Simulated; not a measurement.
The system is YbH3.

```xyz
4
Lattice="0.0000 2.6050 2.6050 2.6050 0.0000 2.6050 2.6050 2.6050 0.0000" Properties=species:S:1:pos:R:3 pbc="T T T"
Yb    0.0000    0.0000    0.0000
H     2.6050    2.6050    2.6050
H     1.3025    1.3025    1.3025
H     3.9075    3.9075    3.9075
```

The cell comes from a database or a generator and needn't be the stable form of this composition.

Base run:

- Program: an electronic-structure code
- Functional: PBE
- Potentials or basis: built-in PAW
- Cutoff: 420 eV (not typed: the program's choice for these potentials)
- k mesh: 9 × 9 × 9
- Occupations: gaussian, width 0.05 eV
- Spin: collinear spin, ferromagnetic start
- Starting moments: [1.0, 0.0, 0.0, 0.0] μB

Its results: band gap on the k mesh none (metal or under the smearing width); pressure -5.4 GPa; net moment 0.20 μB per cell.

Task: The run is repeated on the same cell with these changes: functional from PBE to PBEsol; occupations from gaussian, width 0.05 eV to gaussian, width 0.1 eV. What comes out?

Result: Band gap on the k mesh none (metal or under the smearing width); pressure -8.9 GPa; net moment 0.00 μB per cell.

Caveats: spin-orbit coupling is left out, which moves the levels of the heavy elements; without U or exact exchange the f levels are misplaced, which can close gaps and shift moments and volumes; the PAW data sets come from PBE, with cores solved anew for the run's functional, which leaves a small shift of forces and pressure (some runs); the starting moments weren't kept (some runs).

Wall time of the runs with 4 atoms in the input: PBE single point, 5.7 s; PBEsol single point, 6 s. They ran on one thread of Intel Xeon at 2.3 GHz. Launch command: `dft run input.yaml --threads 1 --pin off --max-ram 3584MiB --backend cpu --events-out ev --progress --plain --runs-dir out`. Each time covers all that its run computed. The hosts were shared, and the program was a development build.
